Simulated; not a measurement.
# InH2SeF3: one molecule under many settings

Aim: run InH2SeF3 under a spread of inputs, and see what each costs and gives.

The runs use an electronic-structure code, Gaussian basis; the settings change from run to run.

## (1) The relaxed structure

An earlier PBE0-D4/def2-TZVP relaxation fixed the geometry. In takes a core potential in def2 sets; no spin-orbit term is included.

7 atoms, charge 0, spin multiplicity 1.

Atoms are counted from 1 here; the program's logs count them from 0.

Bond lengths: F1–In2 1.936 Å, In2–F3 1.946 Å, In2–F4 1.946 Å, In2–Se5 2.784 Å, Se5–H6 1.471 Å, Se5–H7 1.471 Å. Angles: F1–In2–F3 118.5°, F1–In2–F4 118.6°, F1–In2–Se5 105.5°, F3–In2–F4 117.2°, F3–In2–Se5 94.1°, F4–In2–Se5 94.2°, In2–Se5–H6 88.5°, In2–Se5–H7 88.5°, H6–Se5–H7 91.8°.

## (2) r2SCAN0/def2-mTZVP

This run has atoms shaken by 0.08 Å, D4 dispersion.

in.yaml reads:

```yaml
crystal:
  periodic: [false, false, false]
  atoms:
    - {symbol: F, position_ang: [-0.907137, -2.085552, 1.565083]}
    - {symbol: In, position_ang: [0.229150, -1.155902, 0.292605]}
    - {symbol: F, position_ang: [2.025353, -0.367638, 0.869621]}
    - {symbol: F, position_ang: [-0.008320, -1.483265, -1.442416]}
    - {symbol: Se, position_ang: [-0.757269, 1.632649, 0.001667]}
    - {symbol: H, position_ang: [0.504791, 2.122464, 0.275056]}
    - {symbol: H, position_ang: [-0.754396, 1.229192, -1.264545]}
basis:
  gaussian: {orbitals: def2-mTZVP}
hamiltonian: {xc: {name: r2SCAN0}, dispersion: d4}
```

Command:

```bash
> dft run in.yaml --threads 4 --pin off --events-out ev --progress --plain --max-ram 10444MiB
```

The program printed:

```text
Functional definition: r2SCAN0
  name "r2SCAN0"
  cite "Bursch, Neugebauer, Ehlert & Grimme, J. Chem. Phys. 156, 134105 (2022) doi:10.1063/5.0086040"
  cite "Furness, Kaplan, Ning, Perdew & Sun, J. Phys. Chem. Lett. 11, 8208 (2020) doi:10.1021/acs.jpclett.0c02405"
  cite "Furness, Kaplan, Ning, Perdew & Sun, J. Phys. Chem. Lett. 11, 9248 (2020) doi:10.1021/acs.jpclett.0c03077"
  parent r2scan
  parameter a = 0.25
  parameter k0 = 0.174
  parameter k1 = 0.065
  parameter a1 = 4.9479
  exchange = (1 - a)*r2scan_x(k0 = k0, k1 = k1, a1 = a1) + a*exact_x
  correlation = r2scan_c
1273 factors; integrals over basis functions are off by at most 8.0e-4 eV
mean field evaluation 1: about -78700.1487 eV, gradient 6.9e1 eV
mean field evaluation 2: about -78683.2880 eV, gradient 1.3e2 eV
mean field evaluation 4: about -78707.3249 eV, gradient 6.5e0 eV
mean field evaluation 8: about -78707.4607 eV, gradient 3.5e-1 eV
mean field evaluation 16: about -78707.4609 eV, gradient 1.1e-4 eV
mean field -78707.46090681 eV, -2892.4458384922 hartree, gradient 1.7e-5 eV, S^2 0.000000; 0 other end points of the search recorded, 0 dependent functions left out
reference -78707.46092467 eV, -2892.4458391485 hartree; 42, 42 occupied and 93, 93 virtual orbitals, 1273 factors
Total energy: -78707.50378622 eV, -2892.4474142816 hartree
```

It took 2.5 s on 4 threads of Intel Xeon Platinum 8375C at 2.90GHz, shared host; peak memory 0.36 GiB.

## (3) BLYP/def2-TZVP

in.yaml reads:

```yaml
crystal:
  periodic: [false, false, false]
  atoms:
    - {symbol: F, position_ang: [-0.889859, -2.019883, 1.546169]}
    - {symbol: In, position_ang: [0.214460, -1.068141, 0.271661]}
    - {symbol: F, position_ang: [1.954667, -0.417787, 0.852067]}
    - {symbol: F, position_ang: [-0.003738, -1.457269, -1.622740]}
    - {symbol: Se, position_ang: [-0.895983, 1.478404, 0.083809]}
    - {symbol: H, position_ang: [0.460331, 2.036185, 0.202685]}
    - {symbol: H, position_ang: [-0.778680, 1.380494, -1.379550]}
basis:
  gaussian: {orbitals: def2-TZVP}
hamiltonian: {xc: {name: BLYP}}
```

Launched as before.

The program printed:

```text
Functional definition: BLYP
  name "BLYP"
  cite "Becke, Phys. Rev. A 38, 3098 (1988) doi:10.1103/PhysRevA.38.3098"
  cite "Lee, Yang & Parr, Phys. Rev. B 37, 785 (1988) doi:10.1103/PhysRevB.37.785"
  parameter beta = 0.0042
  parameter a = 0.04918
  parameter b = 0.132
  parameter c = 0.2533
  parameter d = 0.349
  exchange = b88_x(beta = beta)
  correlation = lyp_c(a = a, b = b, c = c, d = d)
1331 factors; their error is unknown
mean field evaluation 1: about -78702.3924 eV, gradient 8.3e1 eV
mean field evaluation 2: about -78510.4525 eV, gradient 3.1e2 eV
mean field evaluation 4: about -78711.2318 eV, gradient 2.6e1 eV
mean field evaluation 8: about -78712.5210 eV, gradient 2.7e-1 eV
mean field evaluation 16: about -78712.4844 eV, gradient 3.5e-4 eV
mean field -78712.48435829 eV, -2892.6304469292 hartree, gradient 7.7e-5 eV, S^2 0.000000; 0 other end points of the search recorded, 0 dependent functions left out
reference -78712.48477846 eV, -2892.6304623699 hartree; 42, 42 occupied and 161, 161 virtual orbitals, 1331 factors
Total energy: -78712.48477846 eV, -2892.6304623699 hartree
```

Wall time 1.4 s (4 threads of Intel Xeon Platinum 8375C at 2.90GHz, shared host); peak memory 0.27 GiB.

## (4) MP2/def2-mTZVPP

This run has atoms shaken by 0.15 Å, finite nuclei, relativity set to none, correlated electrons set to outside_noble_gas.

in.yaml reads:

```yaml
crystal:
  periodic: [false, false, false]
  atoms:
    - {symbol: F, position_ang: [-0.638136, -2.081959, 1.594531]}
    - {symbol: In, position_ang: [-0.007349, -1.071966, 0.195286]}
    - {symbol: F, position_ang: [1.876902, -0.462380, 0.601998]}
    - {symbol: F, position_ang: [0.146598, -1.368637, -1.725261]}
    - {symbol: Se, position_ang: [-0.993672, 1.327608, -0.015815]}
    - {symbol: H, position_ang: [0.370319, 2.207683, 0.029666]}
    - {symbol: H, position_ang: [-0.827999, 1.274026, -1.127246]}
basis:
  gaussian: {orbitals: def2-mTZVPP, nuclear_model: gaussian}
hamiltonian: {xc: {name: HF}, pseudopotentials: {relativity: none}}
correlation: {method: mp2, electrons: outside_noble_gas}
output: {forces: true}
```

The command is unchanged.

The program printed (excerpt; [...] marks lines left out):

```text
Functional definition: HF
  name "HF"
  cite "Fock, Z. Phys. 61, 126 (1930) doi:10.1007/BF01340294"
  parent pbe
[...]
1487 factors; integrals over basis functions are off by at most 1.1e-3 eV
[...]
mean field -78603.44581429 eV, -2888.6233543459 hartree, gradient 1.9e-6 eV, S^2 0.000000; 0 other end points of the search recorded, 0 dependent functions left out
26 core orbitals not correlated, not the lowest: weight in the atoms' cores, before any rotation towards them, 0.597 or more for the frozen orbitals, at most 0.384 for the correlated occupied ones
reference -78603.44581429 eV, -2888.6233543459 hartree; 16, 16 occupied and 112, 112 virtual orbitals, 1487 factors
second order -23.39107663 eV of doubles, -0.00000000 eV of singles
[...]
Total energy: -78626.83689092 eV, -2889.4829605570 hartree
Atom 0 at    -0.638136    -2.081959     1.594531 Å, force    -1.716169    -2.109445     2.785004 eV/Å
Atom 1 at    -0.007349    -1.071966     0.195286 Å, force     3.298368     1.176357    -1.846012 eV/Å
Atom 2 at     1.876902    -0.462380     0.601998 Å, force    -0.369388     0.067655     0.091425 eV/Å
Atom 3 at     0.146598    -1.368637    -1.725261 Å, force    -0.475420    -0.202251    -0.822277 eV/Å
Atom 4 at    -0.993672     1.327608    -0.015815 Å, force    -0.956421     3.746548    18.081309 eV/Å
Atom 5 at     0.370319     2.207683     0.029666 Å, force    -2.029840    -1.633293     0.384882 eV/Å
Atom 6 at    -0.827999     1.274026    -1.127246 Å, force     2.248870    -1.045572   -18.674331 eV/Å
Dipole moment:    -0.892700     1.088770    -0.138430 e Å
```

It took 4.3 s on 4 threads of Intel Xeon Platinum 8375C at 2.90GHz, shared host; peak memory 0.56 GiB.

Largest force 18.838 eV/Å, dipole 6.80 D.

## (5) PBEsol/def2-TZVPP

This run has charge +1, multiplicity 2, restricted open-shell orbitals, a grid of angular degree 23.

in.yaml reads:

```yaml
crystal:
  periodic: [false, false, false]
  atoms:
    - {symbol: F, position_ang: [-0.889859, -2.019883, 1.546169]}
    - {symbol: In, position_ang: [0.214460, -1.068141, 0.271661]}
    - {symbol: F, position_ang: [1.954667, -0.417787, 0.852067]}
    - {symbol: F, position_ang: [-0.003738, -1.457269, -1.622740]}
    - {symbol: Se, position_ang: [-0.895983, 1.478404, 0.083809]}
    - {symbol: H, position_ang: [0.460331, 2.036185, 0.202685]}
    - {symbol: H, position_ang: [-0.778680, 1.380494, -1.379550]}
basis:
  gaussian: {orbitals: def2-TZVPP, final_grid: {core_spheres: 8, valence_spheres: 7, degree: 23}}
total_charge: 1
magnetization: {spin_polarized: false, initial_magnetization: 1}
hamiltonian: {xc: {name: PBEsol}}
output: {forces: true}
```

Launched as before.

The program printed (excerpt; [...] marks lines left out):

```text
Functional definition: PBEsol
  name "PBEsol"
  cite "Perdew et al., Phys. Rev. Lett. 100, 136406 (2008) doi:10.1103/PhysRevLett.100.136406"
  cite "Perdew, Burke & Ernzerhof, Phys. Rev. Lett. 77, 3865 (1996) doi:10.1103/PhysRevLett.77.3865"
  parent pbesol
[...]
1361 factors; their error is unknown
[...]
mean field -78611.05022663 eV, -2888.9028113450 hartree, gradient 1.9e-6 eV, S^2 0.750000; 12 other end points of the search recorded, 0 dependent functions left out
[...]
reference -78611.05028792 eV, -2888.9028135975 hartree; 42, 41 occupied and 177, 178 virtual orbitals, 1361 factors
Total energy: -78611.05028792 eV, -2888.9028135975 hartree
Atom 0 at    -0.889859    -2.019883     1.546169 Å, force    -0.156415     0.067335     0.095712 eV/Å
Atom 1 at     0.214460    -1.068141     0.271661 Å, force     0.165451    -0.746301     0.180689 eV/Å
Atom 2 at     1.954667    -0.417787     0.852067 Å, force     0.019209     0.323510     0.000344 eV/Å
Atom 3 at    -0.003738    -1.457269    -1.622740 Å, force    -0.112759     0.251347    -0.168344 eV/Å
Atom 4 at    -0.895983     1.478404     0.083809 Å, force    -0.414653    -0.190025     0.404541 eV/Å
Atom 5 at     0.460331     2.036185     0.202685 Å, force     0.464252     0.260953     0.017583 eV/Å
Atom 6 at    -0.778680     1.380494    -1.379550 Å, force     0.034916     0.033182    -0.530526 eV/Å
Dipole moment:    -0.396447     1.328698    -0.241529 e Å
```

Wall time 22 s (4 threads of Intel Xeon Platinum 8375C at 2.90GHz, shared host); peak memory 0.63 GiB.

Largest force 0.785 eV/Å.

## (6) LC-wPBE/x2c-TZVPPall

Options: unrestricted orbitals, a grid of angular degree 11.

Changes to in.yaml since step 5:

```diff
@@ -11,6 +11,5 @@
 basis:
-  gaussian: {orbitals: def2-TZVPP, final_grid: {core_spheres: 8, valence_spheres: 7, degree: 23}}
-total_charge: 1
-magnetization: {spin_polarized: false, initial_magnetization: 1}
-hamiltonian: {xc: {name: PBEsol}}
+  gaussian: {orbitals: x2c-TZVPPall, final_grid: {core_spheres: 5, valence_spheres: 4, degree: 11}}
+magnetization: {spin_polarized: true, initial_magnetization: 0}
+hamiltonian: {xc: {name: LC-wPBE}}
 output: {forces: true}
```

The command is unchanged.

The program printed (excerpt; [...] marks lines left out):

```text
Functional definition: LC-wPBE
  name "LC-wPBE"
  cite "Vydrov & Scuseria, J. Chem. Phys. 125, 234109 (2006) doi:10.1063/1.2409292"
  cite "Heyd & Scuseria, J. Chem. Phys. 120, 7274 (2004) doi:10.1063/1.1668634"
  cite "Ernzerhof & Perdew, J. Chem. Phys. 109, 3313 (1998) doi:10.1063/1.476928"
  cite "Perdew, Burke & Ernzerhof, Phys. Rev. Lett. 77, 3865 (1996) doi:10.1103/PhysRevLett.77.3865"
  parent pbe
[...]
1518 factors; their error is unknown
365 factors; integrals over basis functions are off by at most 3.8e-5 eV
[...]
mean field -234324.96815701 eV, -8611.2837486020 hartree, gradient 2.1e-5 eV, S^2 0.000000; 0 other end points of the search recorded, 0 dependent functions left out
[...]
reference -234324.96815702 eV, -8611.2837486024 hartree; 56, 56 occupied and 173, 173 virtual orbitals, 1518 factors
Total energy: -234324.96815702 eV, -8611.2837486024 hartree
Relativity: scalar
Atom 0 at    -0.889859    -2.019883     1.546169 Å, force    -0.139509     0.075559     0.108073 eV/Å
Atom 1 at     0.214460    -1.068141     0.271661 Å, force    -0.011171     0.014446    -0.026998 eV/Å
Atom 2 at     1.954667    -0.417787     0.852067 Å, force    -0.056306    -0.030720    -0.206118 eV/Å
Atom 3 at    -0.003738    -1.457269    -1.622740 Å, force     0.194883     0.086591     0.059704 eV/Å
Atom 4 at    -0.895983     1.478404     0.083809 Å, force     0.297421    -0.118042    -0.170286 eV/Å
Atom 5 at     0.460331     2.036185     0.202685 Å, force    -0.254916    -0.073443    -0.025650 eV/Å
Atom 6 at    -0.778680     1.380494    -1.379550 Å, force    -0.030401     0.045609     0.261276 eV/Å
Dipole moment:    -0.323187     1.022051    -0.171730 e Å
```

Run time: 5.5 s. Hardware: 4 threads of Intel Xeon Platinum 8375C at 2.90GHz, shared host; peak memory 0.63 GiB.

Largest force 0.362 eV/Å, dipole 5.21 D, ⟨S²⟩ 0.000.

## (7) B97M-V/ANO-RCC-VTZP

Options: multiplicity 3, restricted open-shell orbitals, atoms shaken by 0.03 Å, high accuracy.

in.yaml reads:

```yaml
crystal:
  periodic: [false, false, false]
  atoms:
    - {symbol: F, position_ang: [-0.878838, -2.047947, 1.532670]}
    - {symbol: In, position_ang: [0.203642, -1.072944, 0.265534]}
    - {symbol: F, position_ang: [1.957082, -0.422291, 0.876168]}
    - {symbol: F, position_ang: [0.011147, -1.409227, -1.627379]}
    - {symbol: Se, position_ang: [-0.876617, 1.497966, 0.100185]}
    - {symbol: H, position_ang: [0.402209, 2.039108, 0.179026]}
    - {symbol: H, position_ang: [-0.808668, 1.352861, -1.420284]}
basis:
  gaussian: {orbitals: ANO-RCC-VTZP}
magnetization: {spin_polarized: false, initial_magnetization: 2}
hamiltonian: {xc: {name: B97M-V}}
accuracy: high
```

Same command.

The program printed (excerpt; [...] marks lines left out):

```text
Functional definition: B97M-V
  name "B97M-V"
  cite "Mardirossian & Head-Gordon, J. Chem. Phys. 142, 074111 (2015) doi:10.1063/1.4907719"
  cite "Becke, J. Chem. Phys. 107, 8554 (1997) doi:10.1063/1.475007"
  cite "Vydrov & Van Voorhis, J. Chem. Phys. 133, 244103 (2010) doi:10.1063/1.3521275"
  # Of w^i u^j: cxij and so on, Table III.
[...]
  gx(w, u) = cx00 + cx01*u + cx02*u^2 + (cx10 + cx11*u)*w
  gss(w, u) = css00 + css02*u^2 + css10*w + (css32*w^3 + css42*w^4)*u^2
  gos(w, u) = cos00 + cos01*u + cos03*u^3 + cos10*w + cos32*w^3*u^2
[...]
      + integral(e_c_pw_mod_opposite_spin*gos(b97_w_opposite, b97_u_opposite)) + vv10(b, c)
4342 factors; integrals over basis functions are off by at most 5.2e-9 eV
[...]
mean field -234293.44075780 eV, -8610.1251380511 hartree, gradient 1.7e-8 eV, S^2 2.000000; 10 other end points of the search recorded, 0 dependent functions left out
reference -234293.44076915 eV, -8610.1251384684 hartree; 57, 55 occupied and 172, 174 virtual orbitals, 4342 factors
Total energy: -234293.44076915 eV, -8610.1251384684 hartree
Relativity: scalar
```

It took 6.2 min on 4 threads of Intel Xeon Platinum 8375C at 2.90GHz, shared host; peak memory 3 GiB.

## (8) LC-wPBE/def2-mTZVPP

in.yaml reads:

```yaml
crystal:
  periodic: [false, false, false]
  atoms:
    - {symbol: F, position_ang: [-0.889859, -2.019883, 1.546169]}
    - {symbol: In, position_ang: [0.214460, -1.068141, 0.271661]}
    - {symbol: F, position_ang: [1.954667, -0.417787, 0.852067]}
    - {symbol: F, position_ang: [-0.003738, -1.457269, -1.622740]}
    - {symbol: Se, position_ang: [-0.895983, 1.478404, 0.083809]}
    - {symbol: H, position_ang: [0.460331, 2.036185, 0.202685]}
    - {symbol: H, position_ang: [-0.778680, 1.380494, -1.379550]}
basis:
  gaussian: {orbitals: def2-mTZVPP}
hamiltonian: {xc: {name: LC-wPBE}}
```

The command is unchanged.

The program printed (excerpt; [...] marks lines left out):

```text
Functional definition: LC-wPBE
  name "LC-wPBE"
  cite "Vydrov & Scuseria, J. Chem. Phys. 125, 234109 (2006) doi:10.1063/1.2409292"
  cite "Heyd & Scuseria, J. Chem. Phys. 120, 7274 (2004) doi:10.1063/1.1668634"
  cite "Ernzerhof & Perdew, J. Chem. Phys. 109, 3313 (1998) doi:10.1063/1.476928"
  cite "Perdew, Burke & Ernzerhof, Phys. Rev. Lett. 77, 3865 (1996) doi:10.1103/PhysRevLett.77.3865"
  parent pbe
[...]
1306 factors; their error is unknown
437 factors; integrals over basis functions are off by at most 2.1e-5 eV
[...]
mean field -78700.56234703 eV, -2892.1923210964 hartree, gradient 5.4e-5 eV, S^2 0.000000; 0 other end points of the search recorded, 0 dependent functions left out
reference -78700.56234705 eV, -2892.1923210968 hartree; 42, 42 occupied and 112, 112 virtual orbitals, 1306 factors
Total energy: -78700.56234705 eV, -2892.1923210968 hartree
```

Run time: 1.7 s. Hardware: 4 threads of Intel Xeon Platinum 8375C at 2.90GHz, shared host; peak memory 0.29 GiB.

## (9) PBEsol/def2-TZVPP

Set apart from the defaults: D3(BJ) with three-body dispersion.

Changes to in.yaml since step 8:

```diff
@@ -11,3 +11,4 @@
 basis:
-  gaussian: {orbitals: def2-mTZVPP}
-hamiltonian: {xc: {name: LC-wPBE}}
+  gaussian: {orbitals: def2-TZVPP}
+hamiltonian: {xc: {name: PBEsol}, dispersion: d3bjatm}
+output: {forces: true}
```

The command is unchanged.

The program printed (excerpt; [...] marks lines left out):

```text
Functional definition: PBEsol
  name "PBEsol"
  cite "Perdew et al., Phys. Rev. Lett. 100, 136406 (2008) doi:10.1103/PhysRevLett.100.136406"
  cite "Perdew, Burke & Ernzerhof, Phys. Rev. Lett. 77, 3865 (1996) doi:10.1103/PhysRevLett.77.3865"
  parent pbesol
[...]
1361 factors; their error is unknown
[...]
mean field -78621.97239583 eV, -2889.3041936598 hartree, gradient 6.2e-5 eV, S^2 0.000000; 0 other end points of the search recorded, 0 dependent functions left out
[...]
reference -78621.97246985 eV, -2889.3041963800 hartree; 42, 42 occupied and 177, 177 virtual orbitals, 1361 factors
Total energy: -78622.03645270 eV, -2889.3065477064 hartree
Atom 0 at    -0.889859    -2.019883     1.546169 Å, force    -0.125692    -0.104913     0.143298 eV/Å
Atom 1 at     0.214460    -1.068141     0.271661 Å, force    -0.048475     0.098080    -0.002928 eV/Å
Atom 2 at     1.954667    -0.417787     0.852067 Å, force     0.194496     0.085411     0.064447 eV/Å
Atom 3 at    -0.003738    -1.457269    -1.622740 Å, force    -0.028614    -0.033277    -0.217329 eV/Å
Atom 4 at    -0.895983     1.478404     0.083809 Å, force    -0.294872    -0.080449     0.264577 eV/Å
Atom 5 at     0.460331     2.036185     0.202685 Å, force     0.240891     0.064924    -0.012109 eV/Å
Atom 6 at    -0.778680     1.380494    -1.379550 Å, force     0.062267    -0.029777    -0.239955 eV/Å
Dipole moment:    -0.318708     1.020799    -0.174607 e Å
```

It took 2.1 s on 4 threads of Intel Xeon Platinum 8375C at 2.90GHz, shared host; peak memory 0.29 GiB.

Largest force 0.404 eV/Å, dipole 5.20 D.

## (10) RPA/def2-TZVP

Set apart from the defaults: a grid of angular degree 11.

Changes to in.yaml since step 9:

```diff
@@ -11,4 +11,4 @@
 basis:
-  gaussian: {orbitals: def2-TZVPP}
-hamiltonian: {xc: {name: PBEsol}, dispersion: d3bjatm}
-output: {forces: true}
+  gaussian: {orbitals: def2-TZVP, final_grid: {core_spheres: 5, valence_spheres: 4, degree: 11}}
+hamiltonian: {xc: {name: HF}}
+correlation: {method: rpa}
```

Launched as before.

The program printed:

```text
Functional definition: HF
  name "HF"
  cite "Fock, Z. Phys. 61, 126 (1930) doi:10.1007/BF01340294"
  parent pbe
  exchange = exact_x
  correlation = 0
1532 factors; integrals over basis functions are off by at most 1.2e-3 eV
mean field evaluation 1: about -78601.0910 eV, gradient 5.7e1 eV
mean field evaluation 2: about -78601.1582 eV, gradient 5.7e1 eV
mean field evaluation 4: about -78607.2744 eV, gradient 3.1e0 eV
mean field evaluation 8: about -78607.3567 eV, gradient 3.7e-1 eV
mean field -78607.35733671 eV, -2888.7671001435 hartree, gradient 8.5e-6 eV, S^2 0.000000; 0 other end points of the search recorded, 0 dependent functions left out
16 core orbitals not correlated: weight in the atoms' cores, before any rotation towards them, 1.000 or more for the frozen orbitals, at most 0.000 for the correlated occupied ones
reference -78607.35733671 eV, -2888.7671001435 hartree; 26, 26 occupied and 161, 161 virtual orbitals, 1532 factors
Total energy: -78646.92170052 eV, -2890.2210636960 hartree
```

Run time: 4.3 s. Hardware: 4 threads of Intel Xeon Platinum 8375C at 2.90GHz, shared host; peak memory 0.55 GiB.

## (11) The runs in one table

| level | charge | multiplicity | geometry | functions | energy (eV) | time |
| --- | --- | --- | --- | --- | --- | --- |
| r2SCAN0/def2-mTZVP | 0 | 1 | shaken | 135 | -78707.504 | 2.5 s |
| BLYP/def2-TZVP | 0 | 1 | relaxed | 203 | -78712.485 | 1.4 s |
| MP2/def2-mTZVPP | 0 | 1 | shaken | 154 | -78626.837 | 4.3 s |
| PBEsol/def2-TZVPP | 1 | 2 | relaxed | 219 | -78611.050 | 22 s |
| LC-wPBE/x2c-TZVPPall | 0 | 1 | relaxed | 229 | -234324.968 | 5.5 s |
| B97M-V/ANO-RCC-VTZP | 0 | 3 | shaken | 229 | -234293.441 | 6.2 min |
| LC-wPBE/def2-mTZVPP | 0 | 1 | relaxed | 154 | -78700.562 | 1.7 s |
| PBEsol/def2-TZVPP | 0 | 1 | relaxed | 219 | -78622.036 | 2.1 s |
| RPA/def2-TZVP | 0 | 1 | relaxed | 203 | -78646.922 | 4.3 s |

## (12) What came out

| quantity | value |
| --- | --- |
| runs | 9 |
| quickest | BLYP/def2-TZVP, 1.4 s |
| slowest | B97M-V/ANO-RCC-VTZP, 6.2 min |
| spread of total energies, same state and geometry | 155702.9 eV |
| dipole, same state and geometry | 5.20 to 5.21 D |

Run time spans a factor of 274, from BLYP/def2-TZVP to B97M-V/ANO-RCC-VTZP. Total energies of the same state differ by 155703 eV between levels (basis, cores and relativity included), so only differences within one level mean anything. At the PBE0-D4/def2-TZVP geometry and in the same state, other levels leave forces up to 0.40 eV/Å (PBEsol/def2-TZVPP), against 18.8 eV/Å where the atoms were moved. The dipole changes by 0 % between the lowest and highest value.
